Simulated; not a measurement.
# C4H8ClNOZr: one molecule under many settings

Aim: run C4H8ClNOZr under a spread of inputs, and see what each costs and gives.

Program: an electronic-structure code, Gaussian basis. Level of theory: the settings change from run to run. These are calculated values, not measurements.

1 further run of the same task is left out (it didn't finish).

**1. The molecule**

The geometry comes from an earlier relaxation with PBE0-D4 in a triple-zeta def2 set; it is a stationary point, not always the lowest conformer. Zr takes a core potential in def2 sets; no spin-orbit term is included.

SMILES `C#[C][Zr]([OH])([Cl])[N](C)C`, 16 atoms, charge 0, spin multiplicity 1.

Atoms are counted from 1 here; the program's logs count them from 0.

Bond lengths: C1–C2 1.216 Å, C1–H9 1.067 Å, C2–Zr3 2.203 Å, Zr3–O4 1.906 Å, Zr3–Cl5 2.378 Å, Zr3–N6 1.994 Å, O4–H10 0.954 Å, N6–C7 1.439 Å, N6–C8 1.447 Å, C7–H11 1.091 Å, C7–H12 1.098 Å, C7–H13 1.098 Å, C8–H14 1.098 Å, C8–H15 1.098 Å, C8–H16 1.097 Å. Angles: C2–C1–H9 179.9°, C1–C2–Zr3 178.1°, C2–Zr3–O4 110.9°, C2–Zr3–Cl5 109.6°, C2–Zr3–N6 104.3°, O4–Zr3–Cl5 115.0°, O4–Zr3–N6 107.3°, Cl5–Zr3–N6 109.2°, Zr3–O4–H10 162.2°, Zr3–N6–C7 133.0°, Zr3–N6–C8 113.0°, C7–N6–C8 114.0°, N6–C7–H11 110.4°, N6–C7–H12 111.1°, N6–C7–H13 111.3°, H11–C7–H12 108.1°, H11–C7–H13 108.2°, H12–C7–H13 107.6° and more.

**2. B3LYP5/def2-TZVPD**

Options: a point charge of -1.00 e beside it, the search for lower states set to full.

Input file in.yaml:

```yaml
crystal:
  periodic: [false, false, false]
  atoms:
    - {symbol: C, position_ang: [-2.331173, -2.690955, 0.308082]}
    - {symbol: C, position_ang: [-1.791590, -1.706002, -0.158216]}
    - {symbol: Zr, position_ang: [-0.878833, 0.105310, -1.017751]}
    - {symbol: O, position_ang: [-0.126761, -0.260281, -2.730199]}
    - {symbol: Cl, position_ang: [-2.449345, 1.889965, -0.972187]}
    - {symbol: N, position_ang: [0.630690, 0.528766, 0.213733]}
    - {symbol: C, position_ang: [2.057383, 0.588942, 0.033248]}
    - {symbol: C, position_ang: [0.193250, 0.851797, 1.554568]}
    - {symbol: H, position_ang: [-2.805581, -3.555050, 0.716543]}
    - {symbol: H, position_ang: [-0.025858, -0.378650, -3.671086]}
    - {symbol: H, position_ang: [2.322097, 0.336211, -0.994863]}
    - {symbol: H, position_ang: [2.570506, -0.115827, 0.701110]}
    - {symbol: H, position_ang: [2.444795, 1.593669, 0.250250]}
    - {symbol: H, position_ang: [0.478379, 1.873335, 1.837300]}
    - {symbol: H, position_ang: [-0.899845, 0.785575, 1.639671]}
    - {symbol: H, position_ang: [0.611885, 0.153217, 2.289808]}
basis:
  gaussian: {orbitals: def2-TZVPD, point_charges: [{charge: -1.00, position_ang: [5.150, -0.098, 0.200]}]}
hamiltonian: {xc: {name: B3LYP5}}
scf: {lower_state_search: full}
output: {forces: true}
```

The run is started by

```console
> dft run in.yaml --threads 2 --pin off --events-out ev --progress --plain --max-ram 22528MiB --backend cuda --devices 0, --max-vram 18GiB
```

Log, cut to the lines that bear on the results:

```text
Functional definition: B3LYP5
  name "B3LYP5"
  cite "Stephens, Devlin, Chabalowski & Frisch, J. Phys. Chem. 98, 11623 (1994) doi:10.1021/j100096a001"
  cite "Becke, Phys. Rev. A 38, 3098 (1988) doi:10.1103/PhysRevA.38.3098"
  cite "Lee, Yang & Parr, Phys. Rev. B 37, 785 (1988) doi:10.1103/PhysRevB.37.785"
  cite "Vosko, Wilk & Nusair, Can. J. Phys. 58, 1200 (1980) doi:10.1139/p80-159"
[...]
2118 factors; their error is unknown
[...]
mean field -21619.57011230 eV, -794.5045473563 hartree, gradient 4.8e-5 eV, S^2 0.000000; 5 other end points of the search recorded, 0 dependent functions left out
[...]
reference -21619.57049297 eV, -794.5045613456 hartree; 38, 38 occupied and 345, 345 virtual orbitals, 2118 factors
Total energy: -21619.57049297 eV, -794.5045613456 hartree
Atom 0 at    -2.331173    -2.690955     0.308082 Å, force    -0.129370    -0.180821     0.067478 eV/Å
Atom 1 at    -1.791590    -1.706002    -0.158216 Å, force    -0.197199    -0.289643     0.110492 eV/Å
Atom 2 at    -0.878833     0.105310    -1.017751 Å, force     0.624008     0.047136     0.427916 eV/Å
Atom 3 at    -0.126761    -0.260281    -2.730199 Å, force     0.037263    -0.100601    -0.468933 eV/Å
Atom 4 at    -2.449345     1.889965    -0.972187 Å, force    -0.478654     0.469136    -0.032408 eV/Å
Atom 5 at     0.630690     0.528766     0.213733 Å, force    -0.717448    -0.000130    -0.082094 eV/Å
Atom 6 at     2.057383     0.588942     0.033248 Å, force     0.801074    -0.132329    -0.068066 eV/Å
Atom 7 at     0.193250     0.851797     1.554568 Å, force    -0.169186     0.023577     0.231845 eV/Å
Atom 8 at    -2.805581    -3.555050     0.716543 Å, force     0.059300     0.067267    -0.026661 eV/Å
Atom 9 at    -0.025858    -0.378650    -3.671086 Å, force     0.092893    -0.022172    -0.124529 eV/Å
Atom 10 at     2.322097     0.336211    -0.994863 Å, force     0.124360    -0.012745     0.142994 eV/Å
Atom 11 at     2.570506    -0.115827     0.701110 Å, force     0.227241     0.153057    -0.214963 eV/Å
Atom 12 at     2.444795     1.593669     0.250250 Å, force     0.026164    -0.113975    -0.005265 eV/Å
Atom 13 at     0.478379     1.873335     1.837300 Å, force     0.039621    -0.011486     0.009999 eV/Å
Atom 14 at    -0.899845     0.785575     1.639671 Å, force    -0.018145     0.011998     0.038080 eV/Å
Atom 15 at     0.611885     0.153217     2.289808 Å, force     0.040878     0.033247    -0.020390 eV/Å
Dipole moment:     1.223522    -0.115224     0.009040 e Å
```

It took 7 s on 1 × H100 (card shared with other runs) with 2 threads of AMD EPYC 7R13, shared host; peak host memory 0.99 GiB.

Largest force 0.815 eV/Å, dipole 5.90 D.

**3. B2GP-PLYP/ANO-RCC-VTZP**

in.yaml: that of step 2 with these lines changed.

```diff
@@ -20,5 +20,3 @@
 basis:
-  gaussian: {orbitals: def2-TZVPD, point_charges: [{charge: -1.00, position_ang: [5.150, -0.098, 0.200]}]}
-hamiltonian: {xc: {name: B3LYP5}}
-scf: {lower_state_search: full}
-output: {forces: true}
+  gaussian: {orbitals: ANO-RCC-VTZP}
+hamiltonian: {xc: {name: B2GP-PLYP}}
```

Same command.

Log, cut to the lines that bear on the results:

```text
Functional definition: B2GP-PLYP
  name "B2GP-PLYP"
  cite "Karton, Tarnopolsky, Lamère, Schatz & Martin, J. Phys. Chem. A 112, 12868 (2008) doi:10.1021/jp801805p"
  cite "Becke, Phys. Rev. A 38, 3098 (1988) doi:10.1103/PhysRevA.38.3098"
  cite "Lee, Yang & Parr, Phys. Rev. B 37, 785 (1988) doi:10.1103/PhysRevB.37.785"
[...]
2429 factors; integrals over basis functions are off by at most 1.0e-3 eV
[...]
mean field -118255.95161038 eV, -4345.8260649185 hartree, gradient 5.8e-6 eV, S^2 0.000000; 0 other end points of the search recorded, 0 dependent functions left out
25 core orbitals not correlated: weight in the atoms' cores, before any rotation towards them, 1.000 or more for the frozen orbitals, at most 0.000 for the correlated occupied ones
reference -118255.95180215 eV, -4345.8260719659 hartree; 27, 27 occupied and 342, 342 virtual orbitals, 2429 factors
second order -53.59502275 eV of doubles, -0.00000000 eV of singles
Total energy: -118275.24601034 eV, -4346.5351210388 hartree
Relativity: scalar
```

Wall time 15 s (1 × H100 (card shared with other runs) with 2 threads of AMD EPYC 7R13, shared host); peak host memory 2.5 GiB.

**4. CAM-B3LYP/def2-SVP**

Set apart from the defaults: charge +1, multiplicity 2, restricted open-shell orbitals, D3(BJ) dispersion.

in.yaml: that of step 3 with these lines changed.

```diff
@@ -20,3 +20,6 @@
 basis:
-  gaussian: {orbitals: ANO-RCC-VTZP}
-hamiltonian: {xc: {name: B2GP-PLYP}}
+  gaussian: {orbitals: def2-SVP}
+total_charge: 1
+magnetization: {spin_polarized: false, initial_magnetization: 1}
+hamiltonian: {xc: {name: CAM-B3LYP}, dispersion: d3bj}
+output: {forces: true}
```

The run is started by

```console
> dft run in.yaml --threads 2 --pin off --events-out ev --progress --plain --max-ram 22528MiB --backend cpu
```

Log, cut to the lines that bear on the results:

```text
Functional definition: CAM-B3LYP
  name "CAM-B3LYP"
  cite "Yanai, Tew & Handy, Chem. Phys. Lett. 393, 51 (2004) doi:10.1016/j.cplett.2004.06.011"
  cite "Iikura, Tsuneda, Yanai & Hirao, J. Chem. Phys. 115, 3540 (2001) doi:10.1063/1.1383587"
  cite "Becke, Phys. Rev. A 38, 3098 (1988) doi:10.1103/PhysRevA.38.3098"
  cite "Lee, Yang & Parr, Phys. Rev. B 37, 785 (1988) doi:10.1103/PhysRevB.37.785"
  cite "Vosko, Wilk & Nusair, Can. J. Phys. 58, 1200 (1980) doi:10.1139/p80-159"
[...]
  # Exact exchange under (alpha + beta erf(omega r))/r, Becke's under what is left of 1/r.
[...]
1757 factors; integrals over basis functions are off by at most 1.4e-3 eV
478 factors; integrals over basis functions are off by at most 1.3e-5 eV
[...]
mean field -21598.81780619 eV, -793.7419141730 hartree, gradient 2.9e-5 eV, S^2 0.750000; 2 other end points of the search recorded, 0 dependent functions left out
[...]
Atom 6 at     2.057383     0.588942     0.033248 Å, force    -0.089755    -0.236581    -0.715540 eV/Å
Atom 7 at     0.193250     0.851797     1.554568 Å, force    -0.708566    -0.159501    -0.159990 eV/Å
Atom 8 at    -2.805581    -3.555050     0.716543 Å, force    -0.221584    -0.398297     0.182775 eV/Å
Atom 9 at    -0.025858    -0.378650    -3.671086 Å, force     0.105792    -0.105172    -0.628866 eV/Å
Atom 10 at     2.322097     0.336211    -0.994863 Å, force     0.030333    -0.055822    -0.223649 eV/Å
Atom 11 at     2.570506    -0.115827     0.701110 Å, force    -0.023281    -0.108502     0.302533 eV/Å
Atom 12 at     2.444795     1.593669     0.250250 Å, force    -0.066667     0.239264     0.209395 eV/Å
Atom 13 at     0.478379     1.873335     1.837300 Å, force     0.256157     0.205226    -0.047160 eV/Å
Atom 14 at    -0.899845     0.785575     1.639671 Å, force    -0.163033    -0.013834    -0.021090 eV/Å
Atom 15 at     0.611885     0.153217     2.289808 Å, force     0.288791    -0.148918     0.067027 eV/Å
Dipole moment:     1.333980    -0.100164     0.607985 e Å
```

It took 23 s on 2 threads of AMD EPYC 7R13, shared host; peak memory 0.94 GiB.

Largest force 5.285 eV/Å.

**5. wB97/cc-pVTZ-DK**

This run has relativity set to scalar, the search for lower states set to full.

in.yaml: that of step 4 with these lines changed.

```diff
@@ -20,6 +20,5 @@
 basis:
-  gaussian: {orbitals: def2-SVP}
-total_charge: 1
-magnetization: {spin_polarized: false, initial_magnetization: 1}
-hamiltonian: {xc: {name: CAM-B3LYP}, dispersion: d3bj}
+  gaussian: {orbitals: cc-pVTZ-DK}
+hamiltonian: {xc: {name: wB97}, pseudopotentials: {relativity: scalar}}
+scf: {lower_state_search: full}
 output: {forces: true}
```

The run is started by

```console
> dft run in.yaml --threads 2 --pin off --events-out ev --progress --plain --max-ram 22528MiB --backend cuda --devices 0, --max-vram 18GiB
```

Log, cut to the lines that bear on the results:

```text
Functional definition: wB97
  name "wB97"
  cite "Chai & Head-Gordon, J. Chem. Phys. 128, 084106 (2008) doi:10.1063/1.2834918"
  cite "Becke, J. Chem. Phys. 107, 8554 (1997) doi:10.1063/1.475007"
[...]
  # The coefficients of nought are those of the uniform gas.
[...]
      + integral(e_c_pw_opposite_spin*poly(b97_u_opposite, 1, cos1, cos2, cos3, cos4))
2303 factors; their error is unknown
680 factors; integrals over basis functions are off by at most 4.9e-5 eV
[...]
mean field -118310.11956942 eV, -4347.8167006968 hartree, gradient 5.2e-5 eV, S^2 0.000000; 3 other end points of the search recorded, 0 dependent functions left out
[...]
reference -118310.11954908 eV, -4347.8166999495 hartree; 52, 52 occupied and 351, 351 virtual orbitals, 2303 factors
Total energy: -118310.11954908 eV, -4347.8166999495 hartree
Relativity: scalar
[...]
Atom 6 at     2.057383     0.588942     0.033248 Å, force     0.317866     0.029743     0.036845 eV/Å
Atom 7 at     0.193250     0.851797     1.554568 Å, force    -0.012383     0.054716     0.257761 eV/Å
Atom 8 at    -2.805581    -3.555050     0.716543 Å, force    -0.017934    -0.034539     0.019783 eV/Å
Atom 9 at    -0.025858    -0.378650    -3.671086 Å, force     0.027987    -0.009586    -0.011451 eV/Å
Atom 10 at     2.322097     0.336211    -0.994863 Å, force     0.004689    -0.001702    -0.009985 eV/Å
Atom 11 at     2.570506    -0.115827     0.701110 Å, force    -0.013315     0.015062    -0.017548 eV/Å
Atom 12 at     2.444795     1.593669     0.250250 Å, force    -0.012464    -0.022756    -0.007445 eV/Å
Atom 13 at     0.478379     1.873335     1.837300 Å, force    -0.002790    -0.022437    -0.007200 eV/Å
Atom 14 at    -0.899845     0.785575     1.639671 Å, force    -0.020710     0.004310     0.009492 eV/Å
Atom 15 at     0.611885     0.153217     2.289808 Å, force    -0.005537     0.016686    -0.014522 eV/Å
Dipole moment:     0.582043    -0.149040    -0.094893 e Å
```

Wall time 11 s (1 × H100 (card shared with other runs) with 2 threads of AMD EPYC 7R13, shared host); peak host memory 1.2 GiB.

Largest force 0.620 eV/Å, dipole 2.92 D.

**6. PBE-QIDH/def2-SVPD**

This run has relativity set to none.

in.yaml: that of step 5 with these lines changed.

```diff
@@ -20,5 +20,4 @@
 basis:
-  gaussian: {orbitals: cc-pVTZ-DK}
-hamiltonian: {xc: {name: wB97}, pseudopotentials: {relativity: scalar}}
-scf: {lower_state_search: full}
+  gaussian: {orbitals: def2-SVPD}
+hamiltonian: {xc: {name: PBE-QIDH}, pseudopotentials: {relativity: none}}
 output: {forces: true}
```

The run is started by

```console
> dft run in.yaml --threads 2 --pin off --events-out ev --progress --plain --max-ram 22528MiB --backend cpu
```

Log, cut to the lines that bear on the results:

```text
Functional definition: PBE-QIDH
  name "PBE-QIDH"
  cite "Brémond, Sancho-García, Pérez-Jiménez & Adamo, J. Chem. Phys. 141, 031101 (2014) doi:10.1063/1.4890314"
  cite "Perdew, Burke & Ernzerhof, Phys. Rev. Lett. 77, 3865 (1996) doi:10.1103/PhysRevLett.77.3865"
[...]
2425 factors; integrals over basis functions are off by at most 1.0e-3 eV
[...]
mean field -21577.29396528 eV, -792.9509276088 hartree, gradient 6.6e-6 eV, S^2 0.000000; 0 other end points of the search recorded, 0 dependent functions left out
11 core orbitals not correlated: weight in the atoms' cores, before any rotation towards them, 1.000 or more for the frozen orbitals, at most 0.000 for the correlated occupied ones
reference -21577.29398882 eV, -792.9509284741 hartree; 27, 27 occupied and 210, 210 virtual orbitals, 2425 factors
second order -42.38172971 eV of doubles, -0.00000000 eV of singles
[...]
Atom 6 at     2.057383     0.588942     0.033248 Å, force    -0.063139    -0.006632    -0.004412 eV/Å
Atom 7 at     0.193250     0.851797     1.554568 Å, force     0.000946    -0.026190    -0.083821 eV/Å
Atom 8 at    -2.805581    -3.555050     0.716543 Å, force    -0.093957    -0.170394     0.079922 eV/Å
Atom 9 at    -0.025858    -0.378650    -3.671086 Å, force     0.035882    -0.008318     0.084325 eV/Å
Atom 10 at     2.322097     0.336211    -0.994863 Å, force     0.023706    -0.021502    -0.084868 eV/Å
Atom 11 at     2.570506    -0.115827     0.701110 Å, force     0.016309    -0.048639     0.043527 eV/Å
Atom 12 at     2.444795     1.593669     0.250250 Å, force     0.005743     0.062978     0.013205 eV/Å
Atom 13 at     0.478379     1.873335     1.837300 Å, force     0.022457     0.068177     0.003356 eV/Å
Atom 14 at    -0.899845     0.785575     1.639671 Å, force    -0.088881    -0.007349    -0.007783 eV/Å
Atom 15 at     0.611885     0.153217     2.289808 Å, force     0.033834    -0.055126     0.036897 eV/Å
Dipole moment:     0.601399    -0.159645    -0.053304 e Å
```

Wall time 50 s (2 threads of AMD EPYC 7R13, shared host); peak memory 1.2 GiB.

Largest force 1.322 eV/Å, dipole 3.00 D.

**7. SPW92/def2-mTZVP**

Set apart from the defaults: multiplicity 3, high accuracy.

in.yaml: that of step 6 with these lines changed.

```diff
@@ -20,4 +20,6 @@
 basis:
-  gaussian: {orbitals: def2-SVPD}
-hamiltonian: {xc: {name: PBE-QIDH}, pseudopotentials: {relativity: none}}
+  gaussian: {orbitals: def2-mTZVP}
+magnetization: {spin_polarized: true, initial_magnetization: 2}
+hamiltonian: {xc: {name: SPW92}}
+accuracy: high
 output: {forces: true}
```

The command is unchanged.

Log, cut to the lines that bear on the results:

```text
Functional definition: SPW92
  name "SPW92"
  cite "Dirac, Proc. Camb. Phil. Soc. 26, 376 (1930) doi:10.1017/S0305004100016108"
  cite "Slater, Phys. Rev. 81, 385 (1951) doi:10.1103/PhysRev.81.385"
  cite "Perdew & Wang, Phys. Rev. B 45, 13244 (1992) doi:10.1103/PhysRevB.45.13244"
[...]
4089 factors; integrals over basis functions are off by at most 7.4e-8 eV
[...]
mean field -21510.44875414 eV, -790.4944114087 hartree, gradient 6.9e-8 eV, S^2 2.002934; 8 other end points of the search recorded, 0 dependent functions left out
[...]
reference -21510.44876190 eV, -790.4944116939 hartree; 39, 37 occupied and 159, 161 virtual orbitals, 4089 factors
Total energy: -21510.44876190 eV, -790.4944116939 hartree
Atom 0 at    -2.331173    -2.690955     0.308082 Å, force    -1.453234    -2.714121     1.277133 eV/Å
[...]
Atom 6 at     2.057383     0.588942     0.033248 Å, force    -0.875158    -0.057648    -0.220293 eV/Å
Atom 7 at     0.193250     0.851797     1.554568 Å, force     0.053711    -0.306800    -0.686917 eV/Å
Atom 8 at    -2.805581    -3.555050     0.716543 Å, force    -0.135669    -0.307248     0.150773 eV/Å
Atom 9 at    -0.025858    -0.378650    -3.671086 Å, force    -0.084803    -0.136333    -0.951995 eV/Å
Atom 10 at     2.322097     0.336211    -0.994863 Å, force     0.007229    -0.078737    -0.305399 eV/Å
Atom 11 at     2.570506    -0.115827     0.701110 Å, force     0.108023    -0.191760     0.296276 eV/Å
Atom 12 at     2.444795     1.593669     0.250250 Å, force     0.084334     0.305774     0.175638 eV/Å
Atom 13 at     0.478379     1.873335     1.837300 Å, force     0.195421     0.301217     0.060016 eV/Å
Atom 14 at    -0.899845     0.785575     1.639671 Å, force    -0.308479    -0.027714    -0.044308 eV/Å
Atom 15 at     0.611885     0.153217     2.289808 Å, force     0.231154    -0.220767     0.258158 eV/Å
Dipole moment:     1.114483     0.002547     0.343968 e Å
```

Wall time 40 s (2 threads of AMD EPYC 7R13, shared host); peak memory 1.4 GiB.

Largest force 4.293 eV/Å, dipole 5.60 D, ⟨S²⟩ 2.003.

**8. B97M-V/def2-mTZVPP**

Set apart from the defaults: atoms shaken by 0.03 Å.

Input file in.yaml:

```yaml
crystal:
  periodic: [false, false, false]
  atoms:
    - {symbol: C, position_ang: [-2.313409, -2.713571, 0.307089]}
    - {symbol: C, position_ang: [-1.789382, -1.738407, -0.172705]}
    - {symbol: Zr, position_ang: [-0.896107, 0.180290, -0.945964]}
    - {symbol: O, position_ang: [-0.138138, -0.279518, -2.693409]}
    - {symbol: Cl, position_ang: [-2.489054, 1.846046, -0.921974]}
    - {symbol: N, position_ang: [0.605792, 0.538230, 0.228170]}
    - {symbol: C, position_ang: [2.014081, 0.576824, 0.020145]}
    - {symbol: C, position_ang: [0.160440, 0.854993, 1.556045]}
    - {symbol: H, position_ang: [-2.764985, -3.552030, 0.671439]}
    - {symbol: H, position_ang: [0.007943, -0.392953, -3.639856]}
    - {symbol: H, position_ang: [2.323364, 0.284500, -1.011946]}
    - {symbol: H, position_ang: [2.579701, -0.087396, 0.730940]}
    - {symbol: H, position_ang: [2.483239, 1.583846, 0.235906]}
    - {symbol: H, position_ang: [0.473546, 1.845902, 1.805527]}
    - {symbol: H, position_ang: [-0.902284, 0.752606, 1.696472]}
    - {symbol: H, position_ang: [0.619510, 0.182445, 2.328225]}
basis:
  gaussian: {orbitals: def2-mTZVPP}
hamiltonian: {xc: {name: B97M-V}}
output: {forces: true}
```

Same command.

Log, cut to the lines that bear on the results:

```text
Functional definition: B97M-V
  name "B97M-V"
  cite "Mardirossian & Head-Gordon, J. Chem. Phys. 142, 074111 (2015) doi:10.1063/1.4907719"
  cite "Becke, J. Chem. Phys. 107, 8554 (1997) doi:10.1063/1.475007"
  cite "Vydrov & Van Voorhis, J. Chem. Phys. 133, 244103 (2010) doi:10.1063/1.3521275"
  # Of w^i u^j: cxij and so on, Table III.
[...]
  gx(w, u) = cx00 + cx01*u + cx02*u^2 + (cx10 + cx11*u)*w
  gss(w, u) = css00 + css02*u^2 + css10*w + (css32*w^3 + css42*w^4)*u^2
  gos(w, u) = cos00 + cos01*u + cos03*u^3 + cos10*w + cos32*w^3*u^2
[...]
      + integral(e_c_pw_mod_opposite_spin*gos(b97_w_opposite, b97_u_opposite)) + vv10(b, c)
2088 factors; their error is unknown
[...]
mean field -21620.94512290 eV, -794.5550780637 hartree, gradient 8.8e-6 eV, S^2 0.000000; 0 other end points of the search recorded, 0 dependent functions left out
[...]
Atom 6 at     2.014081     0.576824     0.020145 Å, force     2.045886     0.265241     0.417103 eV/Å
Atom 7 at     0.160440     0.854993     1.556045 Å, force     1.313468    -0.853474     1.020873 eV/Å
Atom 8 at    -2.764985    -3.552030     0.671439 Å, force    -0.789555    -1.490022     0.684498 eV/Å
Atom 9 at     0.007943    -0.392953    -3.639856 Å, force    -0.201794     0.126957     0.653736 eV/Å
Atom 10 at     2.323364     0.284500    -1.011946 Å, force    -0.568304     0.239705     0.829957 eV/Å
Atom 11 at     2.579701    -0.087396     0.730940 Å, force    -0.679180     0.218543    -0.571269 eV/Å
Atom 12 at     2.483239     1.583846     0.235906 Å, force    -0.726459    -0.674556    -0.349655 eV/Å
Atom 13 at     0.473546     1.845902     1.805527 Å, force    -0.073883     0.874438     0.334276 eV/Å
Atom 14 at    -0.902284     0.752606     1.696472 Å, force    -0.572825     0.063912    -0.194831 eV/Å
Atom 15 at     0.619510     0.182445     2.328225 Å, force    -0.310601     0.311397    -0.680731 eV/Å
Dipole moment:     0.605761     0.087197     0.026219 e Å
```

Wall time 23 s (2 threads of AMD EPYC 7R13, shared host).

Largest force 3.242 eV/Å, dipole 2.94 D.

(Continued in part 2 of 2.)
